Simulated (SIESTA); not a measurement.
## ZnCdO2 under changes of volume

One of the cells (14.672 Å³/atom); the others are scaled copies at fixed shape and fractional positions:

```
CELL_PARAMETERS angstrom
3.44643 0.00000 0.00000
-1.72322 2.98470 0.00000
0.00000 0.00000 5.70527
ATOMIC_POSITIONS crystal
Cd 0.66667 0.33333 0.49044
Zn 0.00000 0.00000 0.99694
O 0.00000 0.00000 0.65063
O 0.66667 0.33333 0.09799
```

The cell comes from a database or a generator and needn't be the stable form of this composition.

- Program: SIESTA 5.4.2
- Functional: LDA
- Potentials or basis: PseudoDojo 0.4 standard (LDA files)
- Basis: DZP (energy shift 0.003 Ry; two zetas on semicore shells)
- Grid cutoff: 800 Ry
- Energy shift: 0.003 Ry
- k mesh: 9 × 9 × 5
- Occupations: fermi-dirac, width 0.05 eV
- Spin: no spin polarisation

```tsv
volume (Å³/atom)	energy over the lowest point (meV/atom)	pressure (GPa)	largest force (eV/Å)
13.792	0.00	-3.2	0.032
14.085	8.28	-5.8	0.090
14.378	20.93	-8.0	0.142
14.672	?	?	?
14.965	57.40	-11.7	0.236
15.259	80.38	-13.3	0.275
15.552	106.04	-14.7	0.312
```

What does the run at 14.672 Å³/atom give?

Energy over the lowest point 37.45 meV/atom; pressure -10.0 GPa; largest force 0.191 eV/Å.

Worked out: A Birch-Murnaghan fit of order 3 (a polynomial in V^(-2/3)) to the other rows has its minimum at 13.46 Å³/atom, just outside them, with B0 = V·E''(V) = 141 GPa and B' = 4.5 at fixed shape and positions, which overstates the stiffness. It gives 37.47 meV/atom at 14.672 Å³/atom, against the run's 37.45, and -dE/dV = -10.0 GPa, against -10.0.

Energies are extrapolated to zero smearing.

Caveats: short orbitals over semicore shells can move pressures by several GPa; the basis of atomic orbitals isn't converged, which shifts pressures, moduli and gaps.

Cost: 7 timed runs behind this (LDA single point; inputs of 4 atoms) needed 41 to 44 s of wall time each (median 42 s), on one thread of Arm Neoverse V2. Launch command of the longest: `siesta ZnCdO2.fdf > ZnCdO2.out 2>&1`. The hosts were shared with other jobs, which can slow a run.
